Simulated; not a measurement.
# CH7AlB2Si: a spread of methods and bases, part 2 of 2

Gaussian basis; the settings change from run to run. Earlier steps stand in the parts before.

### 8 LC-wPBE/def2-TZVP

Set apart from the defaults: a grid of angular degree 23, a point charge of 1.00 e beside it.

The input, in.yaml:

```yaml
crystal:
  periodic: [false, false, false]
  atoms:
    - {symbol: Si, position_ang: [-2.330514, -0.618718, -0.131449]}
    - {symbol: B, position_ang: [-0.469995, 0.057753, -0.241029]}
    - {symbol: B, position_ang: [0.517849, 0.788515, 0.738726]}
    - {symbol: C, position_ang: [1.938928, 1.008619, 0.997478]}
    - {symbol: Al, position_ang: [1.528663, -0.383106, -0.595381]}
    - {symbol: H, position_ang: [-3.321625, 0.362358, -0.661717]}
    - {symbol: H, position_ang: [-2.523970, -1.878286, -0.907689]}
    - {symbol: H, position_ang: [-2.710391, -0.906561, 1.281101]}
    - {symbol: H, position_ang: [-0.059059, 0.198670, -1.431031]}
    - {symbol: H, position_ang: [2.527946, 0.335321, 1.626411]}
    - {symbol: H, position_ang: [2.391370, 1.995611, 0.925590]}
    - {symbol: H, position_ang: [2.587798, -1.015477, -1.567010]}
basis:
  gaussian: {orbitals: def2-TZVP, final_grid: {core_spheres: 8, valence_spheres: 7, degree: 23}, point_charges: [{charge: 1.00, position_ang: [5.300, -0.200, -0.708]}]}
hamiltonian: {xc: {name: LC-wPBE}}
output: {forces: true}
```

Run with:

```console
$ dft run in.yaml --threads 4 --pin off --events-out ev --progress --plain --max-ram 10444MiB
```

Log:

```text
Functional definition: LC-wPBE
  name "LC-wPBE"
  cite "Vydrov & Scuseria, J. Chem. Phys. 125, 234109 (2006) doi:10.1063/1.2409292"
  cite "Heyd & Scuseria, J. Chem. Phys. 120, 7274 (2004) doi:10.1063/1.1668634"
  cite "Ernzerhof & Perdew, J. Chem. Phys. 109, 3313 (1998) doi:10.1063/1.476928"
  cite "Perdew, Burke & Ernzerhof, Phys. Rev. Lett. 77, 3865 (1996) doi:10.1103/PhysRevLett.77.3865"
  parent pbe
  parameter omega = 0.4/bohr
  exchange = pbe_x_sr(omega) + exact_x_lr(omega)
  correlation = pbe_c
1337 factors; their error is unknown
543 factors; integrals over basis functions are off by at most 2.2e-5 eV
mean field evaluation 1: about -16966.0710 eV, gradient 4.2e1 eV
mean field evaluation 2: about -16968.4953 eV, gradient 3.0e1 eV
mean field evaluation 4: about -16970.7701 eV, gradient 1.7e0 eV
mean field evaluation 8: about -16970.7843 eV, gradient 1.3e-1 eV
mean field evaluation 16: about -16970.7625 eV, gradient 4.4e-4 eV
mean field -16970.76246044 eV, -623.6640172252 hartree, gradient 6.8e-5 eV, S^2 0.000000; 0 other end points of the search recorded, 0 dependent functions left out
the calculation of the forces begins
reference -16970.76246045 eV, -623.6640172256 hartree; 25, 25 occupied and 184, 184 virtual orbitals, 1337 factors
Total energy: -16970.76246045 eV, -623.6640172256 hartree
Atom 0 at    -2.330514    -0.618718    -0.131449 Å, force    -0.484463    -0.179405     0.034164 eV/Å
Atom 1 at    -0.469995     0.057753    -0.241029 Å, force     0.368214     0.011210     0.119588 eV/Å
Atom 2 at     0.517849     0.788515     0.738726 Å, force    -0.211130    -0.339646    -0.273303 eV/Å
Atom 3 at     1.938928     1.008619     0.997478 Å, force     0.749837    -0.082407    -0.447377 eV/Å
Atom 4 at     1.528663    -0.383106    -0.595381 Å, force    -0.854750     0.326244     0.342645 eV/Å
Atom 5 at    -3.321625     0.362358    -0.661717 Å, force     0.205980    -0.030993     0.035914 eV/Å
Atom 6 at    -2.523970    -1.878286    -0.907689 Å, force     0.122361     0.116203     0.054681 eV/Å
Atom 7 at    -2.710391    -0.906561     1.281101 Å, force     0.125168     0.046736    -0.109829 eV/Å
Atom 8 at    -0.059059     0.198670    -1.431031 Å, force     0.118117     0.094509    -0.036325 eV/Å
Atom 9 at     2.527946     0.335321     1.626411 Å, force    -0.177202     0.019784     0.222222 eV/Å
Atom 10 at     2.391370     1.995611     0.925590 Å, force    -0.114860     0.020346     0.075034 eV/Å
Atom 11 at     2.587798    -1.015477    -1.567010 Å, force     0.426111     0.004371     0.043996 eV/Å
Dipole moment:    -0.012428     0.016148     0.061287 e Å
```

Wall time 1.9 s (4 threads of Intel Xeon Platinum 8488C, shared host); peak memory 0.53 GiB.

Largest force 0.977 eV/Å, dipole 0.31 D.

### 9 CCSD/def2-SVPD

This run has charge -1, multiplicity 2, atoms shaken by 0.08 Å, correlated electrons set to outside_noble_gas, high accuracy.

The input, in.yaml:

```yaml
crystal:
  periodic: [false, false, false]
  atoms:
    - {symbol: Si, position_ang: [-2.269483, -0.624401, -0.218534]}
    - {symbol: B, position_ang: [-0.372979, 0.044928, -0.396416]}
    - {symbol: B, position_ang: [0.582321, 0.862141, 0.806307]}
    - {symbol: C, position_ang: [1.982118, 1.049261, 1.089762]}
    - {symbol: Al, position_ang: [1.474736, -0.331821, -0.719787]}
    - {symbol: H, position_ang: [-3.150393, 0.327814, -0.773499]}
    - {symbol: H, position_ang: [-2.564093, -1.900503, -0.933138]}
    - {symbol: H, position_ang: [-2.723505, -0.968837, 1.281687]}
    - {symbol: H, position_ang: [-0.089303, 0.330844, -1.295070]}
    - {symbol: H, position_ang: [2.539835, 0.412104, 1.639186]}
    - {symbol: H, position_ang: [2.438291, 1.941472, 0.890355]}
    - {symbol: H, position_ang: [2.718332, -1.055814, -1.703806]}
basis:
  gaussian: {orbitals: def2-SVPD}
total_charge: -1
magnetization: {spin_polarized: true, initial_magnetization: 1}
hamiltonian: {xc: {name: HF}}
correlation: {method: ccsd, electrons: outside_noble_gas}
accuracy: high
```

The command is unchanged.

Log:

```text
Functional definition: HF
  name "HF"
  cite "Fock, Z. Phys. 61, 126 (1930) doi:10.1007/BF01340294"
  parent pbe
  exchange = exact_x
  correlation = 0
3241 factors; integrals over basis functions are off by at most 3.8e-9 eV
mean field evaluation 1: about -16915.3104 eV, gradient 1.8e1 eV
mean field evaluation 2: about -16915.3715 eV, gradient 1.8e1 eV
mean field evaluation 4: about -16918.3118 eV, gradient 2.6e0 eV
mean field evaluation 8: about -16918.4520 eV, gradient 4.6e-1 eV
mean field evaluation 16: about -16918.4962 eV, gradient 2.8e-4 eV
mean field evaluation 32: about -16918.4870 eV, gradient 1.6e-1 eV
mean field evaluation 64: about -16918.4962 eV, gradient 1.3e-4 eV
mean field evaluation 96: about -16918.4962 eV, gradient 1.0e-7 eV
mean field evaluation 128: about -16918.4953 eV, gradient 9.7e-2 eV
mean field evaluation 160: about -16918.3165 eV, gradient 4.1e-1 eV
mean field evaluation 192: about -16916.5865 eV, gradient 6.5e0 eV
mean field evaluation 224: about -16918.3085 eV, gradient 7.9e-2 eV
mean field evaluation 256: about -16918.2315 eV, gradient 1.6e0 eV
mean field evaluation 288: about -16917.6261 eV, gradient 8.2e-1 eV
mean field evaluation 320: about -16918.0022 eV, gradient 3.0e-4 eV
mean field evaluation 352: about -16917.3297 eV, gradient 1.6e0 eV
mean field evaluation 384: about -16915.1989 eV, gradient 3.5e-2 eV
mean field evaluation 416: about -16915.8381 eV, gradient 5.1e-4 eV
mean field -16918.49617955 eV, -621.7432668299 hartree, gradient 9.9e-8 eV, S^2 0.856650; 17 other end points of the search recorded, 0 dependent functions left out
determinant -16918.49617955 eV, -621.7432668299 hartree, with singles and doubles -16934.48000271 eV, -622.3306614969 hartree
determinant -16918.09779846 eV, -621.7286265948 hartree, with singles and doubles -16934.07824137 eV, -622.3158970399 hartree
determinant -16918.00215014 eV, -621.7251115838 hartree, with singles and doubles -16934.05675497 eV, -622.3151074294 hartree
determinant -16917.45486359 eV, -621.7049991741 hartree, with singles and doubles -16933.27455079 eV, -622.2863619557 hartree
determinant -16915.83811105 eV, -621.6455846143 hartree, with singles and doubles -16931.21900860 eV, -622.2108221738 hartree
determinant -16915.19909678 eV, -621.6221012731 hartree, with singles and doubles -16930.88031374 eV, -622.1983753672 hartree
determinant -16918.49617955 eV, -621.7432668299 hartree, with singles and doubles -16934.43232453 eV, -622.3289093559 hartree
determinant -16918.09779846 eV, -621.7286265948 hartree, with singles and doubles -16934.06635853 eV, -622.3154603535 hartree
determinant -16918.00215014 eV, -621.7251115838 hartree, with singles and doubles -16933.98766542 eV, -622.3125684352 hartree
13 core orbitals not correlated: weight in the atoms' cores, before any rotation towards them, 1.000 or more for the frozen orbitals, at most 0.000 for the correlated occupied ones
reference -16918.49617955 eV, -621.7432668299 hartree; 13, 12 occupied and 138, 139 virtual orbitals, 3241 factors
second order -14.13958348 eV of doubles, -0.00000000 eV of singles
cycle   1  -15.93614503 eV  change   -4.9e-8 eV  update   7.3e-6
cycle   2  -15.93614506 eV  change   -3.0e-8 eV  update   6.9e-6
cycle   3  -15.93614535 eV  change   -3.0e-7 eV  update   6.3e-6
cycle   4  -15.93614617 eV  change   -8.2e-7 eV  update   4.3e-6
cycle   5  -15.93614707 eV  change   -9.0e-7 eV  update   2.7e-6
cycle   6  -15.93614784 eV  change   -7.7e-7 eV  update   1.6e-6
cycle   7  -15.93614810 eV  change   -2.5e-7 eV  update   9.1e-7
cycle   8  -15.93614803 eV  change    6.6e-8 eV  update   5.4e-7
cycle   9  -15.93614806 eV  change   -3.4e-8 eV  update   3.8e-7
cycle  10  -15.93614808 eV  change   -1.7e-8 eV  update   2.9e-7
cycle  11  -15.93614806 eV  change    2.3e-8 eV  update   2.4e-7
cycle  12  -15.93614805 eV  change    1.0e-8 eV  update   2.1e-7
cycle  13  -15.93614802 eV  change    3.3e-8 eV  update   1.8e-7
cycle  14  -15.93614799 eV  change    2.5e-8 eV  update   1.6e-7
cycle  15  -15.93614796 eV  change    3.3e-8 eV  update   1.4e-7
cycle  16  -15.93614793 eV  change    2.8e-8 eV  update   1.2e-7
cycle  17  -15.93614790 eV  change    3.1e-8 eV  update   1.0e-7
cycle  18  -15.93614788 eV  change    1.8e-8 eV  update   8.6e-8
cycle  19  -15.93614787 eV  change    9.4e-9 eV  update   7.2e-8
cycle  20  -15.93614786 eV  change    1.4e-8 eV  update   6.1e-8
cycle  21  -15.93614784 eV  change    2.2e-8 eV  update   1.5e-7
cycle  22  -15.93614782 eV  change    2.0e-8 eV  update   4.7e-8
cycle  23  -15.93614781 eV  change    6.7e-9 eV  update   2.5e-8
cycle  24  -15.93614781 eV  change   9.1e-10 eV  update   1.6e-8
cycle  25  -15.93614781 eV  change   -2.4e-9 eV  update   8.6e-9
cycle  26  -15.93614781 eV  change   -2.5e-9 eV  update   5.2e-9
cycle  27  -15.93614781 eV  change  -8.8e-10 eV  update   2.9e-9
Total energy: -16934.43232737 eV, -622.3289094602 hartree
```

Wall time 6.9 min (4 threads of Intel Xeon Platinum 8488C, shared host); peak memory 7.2 GiB.

⟨S²⟩ 0.857, T1 0.031. The spin excess of 0.11 shows a contaminated determinant.

### 10 wB97X/x2c-TZVPPall

Set apart from the defaults: charge +1, multiplicity 2, the search for lower states set to full.

The input, in.yaml:

```yaml
crystal:
  periodic: [false, false, false]
  atoms:
    - {symbol: Si, position_ang: [-2.330514, -0.618718, -0.131449]}
    - {symbol: B, position_ang: [-0.469995, 0.057753, -0.241029]}
    - {symbol: B, position_ang: [0.517849, 0.788515, 0.738726]}
    - {symbol: C, position_ang: [1.938928, 1.008619, 0.997478]}
    - {symbol: Al, position_ang: [1.528663, -0.383106, -0.595381]}
    - {symbol: H, position_ang: [-3.321625, 0.362358, -0.661717]}
    - {symbol: H, position_ang: [-2.523970, -1.878286, -0.907689]}
    - {symbol: H, position_ang: [-2.710391, -0.906561, 1.281101]}
    - {symbol: H, position_ang: [-0.059059, 0.198670, -1.431031]}
    - {symbol: H, position_ang: [2.527946, 0.335321, 1.626411]}
    - {symbol: H, position_ang: [2.391370, 1.995611, 0.925590]}
    - {symbol: H, position_ang: [2.587798, -1.015477, -1.567010]}
basis:
  gaussian: {orbitals: x2c-TZVPPall}
total_charge: 1
magnetization: {spin_polarized: true, initial_magnetization: 1}
hamiltonian: {xc: {name: wB97X}}
scf: {lower_state_search: full}
output: {forces: true}
```

The command is unchanged.

Log:

```text
Functional definition: wB97X
  name "wB97X"
  cite "Chai & Head-Gordon, J. Chem. Phys. 128, 084106 (2008) doi:10.1063/1.2834918"
  cite "Becke, J. Chem. Phys. 107, 8554 (1997) doi:10.1063/1.475007"
  parameter omega = 0.3/bohr
  parameter cx = 0.157706
  parameter cx1 = 0.726479
  parameter cx2 = 1.04760
  parameter cx3 = -5.70635
  parameter cx4 = 13.2794
  parameter css1 = -4.33879
  parameter css2 = 18.2308
  parameter css3 = -31.7430
  parameter css4 = 17.2901
  parameter cos1 = 2.37031
  parameter cos2 = -11.3995
  parameter cos3 = 6.58405
  parameter cos4 = -3.78132
  # The coefficients of nought are those of the uniform gas.
  exchange = spin_sum(e_x_unif_sr(omega)*poly(b97_u_x, 1 - cx, cx1, cx2, cx3, cx4)) + cx*exact_x_sr(omega)
      + exact_x_lr(omega)
  correlation = spin_sum(e_c_pw_same_spin*poly(b97_u_same, 1, css1, css2, css3, css4))
      + integral(e_c_pw_opposite_spin*poly(b97_u_opposite, 1, cos1, cos2, cos3, cos4))
1502 factors; their error is unknown
393 factors; integrals over basis functions are off by at most 1.1e-5 eV
mean field evaluation 1: about -16990.9101 eV, gradient 3.6e1 eV
mean field evaluation 2: about -16994.3212 eV, gradient 2.6e1 eV
mean field evaluation 4: about -16997.7666 eV, gradient 1.7e0 eV
mean field evaluation 8: about -16997.7961 eV, gradient 9.4e-2 eV
mean field evaluation 16: about -16997.8039 eV, gradient 3.2e-3 eV
mean field evaluation 32: about -16997.6741 eV, gradient 1.5e0 eV
mean field evaluation 64: about -16997.8039 eV, gradient 7.8e-5 eV
mean field -16997.80391319 eV, -624.6577722844 hartree, gradient 6.8e-5 eV, S^2 0.755190; 4 other end points of the search recorded, 0 dependent functions left out
the calculation of the forces begins
reference -16997.80386955 eV, -624.6577706807 hartree; 25, 24 occupied and 250, 251 virtual orbitals, 1502 factors
Total energy: -16997.80386955 eV, -624.6577706807 hartree
Relativity: scalar
Atom 0 at    -2.330514    -0.618718    -0.131449 Å, force    -1.261501    -0.607717     0.265873 eV/Å
Atom 1 at    -0.469995     0.057753    -0.241029 Å, force    -1.640456     0.126620    -0.856948 eV/Å
Atom 2 at     0.517849     0.788515     0.738726 Å, force     1.721290     0.791812     1.584624 eV/Å
Atom 3 at     1.938928     1.008619     0.997478 Å, force    -1.230927    -0.418225     0.113287 eV/Å
Atom 4 at     1.528663    -0.383106    -0.595381 Å, force     1.892629     0.127883    -1.205154 eV/Å
Atom 5 at    -3.321625     0.362358    -0.661717 Å, force     0.411090     0.080001    -0.011397 eV/Å
Atom 6 at    -2.523970    -1.878286    -0.907689 Å, force     0.308709     0.200384     0.026990 eV/Å
Atom 7 at    -2.710391    -0.906561     1.281101 Å, force     0.263344     0.114159    -0.160120 eV/Å
Atom 8 at    -0.059059     0.198670    -1.431031 Å, force    -0.011496    -0.358075     0.132593 eV/Å
Atom 9 at     2.527946     0.335321     1.626411 Å, force    -0.163653     0.101828     0.248325 eV/Å
Atom 10 at     2.391370     1.995611     0.925590 Å, force     0.102925    -0.074397    -0.384575 eV/Å
Atom 11 at     2.587798    -1.015477    -1.567010 Å, force    -0.391955    -0.084273     0.246503 eV/Å
Dipole moment:     1.047012     0.148376    -0.034157 e Å
```

It took 50 s on 4 threads of Intel Xeon Platinum 8488C, shared host; peak memory 1.6 GiB.

Largest force 2.470 eV/Å, ⟨S²⟩ 0.755.

### 11 The runs in one table

| level | charge | multiplicity | geometry | functions | energy (eV) | time |
| --- | --- | --- | --- | --- | --- | --- |
| rPW86-PBE/6-31G* | 0 | 1 | relaxed | 97 | -16997.230 | 3.4 s |
| CCSD(T)/6-31G | -1 | 2 | relaxed | 67 | -16959.321 | 2.4 s |
| PBE-QIDH/pcseg-2 | 0 | 3 | relaxed | 256 | -16985.771 | 32 s |
| wB97/def2-TZVPD | 0 | 1 | relaxed | 260 | -16976.476 | 8 s |
| r2SCAN0/6-31G* | 0 | 1 | relaxed | 97 | -16971.852 | 1.4 s |
| RPA/pcseg-2 | 0 | 1 | relaxed | 256 | -16953.520 | 3 s |
| LC-wPBE/def2-TZVP | 0 | 1 | relaxed, point charge | 209 | -16970.762 | 1.9 s |
| CCSD/def2-SVPD | -1 | 2 | shaken | 164 | -16934.432 | 6.9 min |
| wB97X/x2c-TZVPPall | 1 | 2 | relaxed | 275 | -16997.804 | 50 s |

### 12 Outcome

The summary covers parts 1 to 2.

| quantity | value |
| --- | --- |
| runs | 9 |
| quickest | r2SCAN0/6-31G*, 1.4 s |
| slowest | CCSD/def2-SVPD, 6.9 min |
| spread of total energies, same state and geometry | 43.7 eV |
| dipole, same state and geometry | 3.32 to 3.61 D |

In words: CCSD/def2-SVPD took 294 times as long as r2SCAN0/6-31G*. The jobs differ in tasks and options as well as level. Total energies at one charge and spin differ by 44 eV between levels, so only differences within one level mean anything. At the PBE0-D4/def2-TZVP geometry and in the same state, the sound runs without point charges leave forces up to 0.38 eV/Å (rPW86-PBE/6-31G*). At that geometry and state the dipole changes by 9 % between the lowest and highest value.
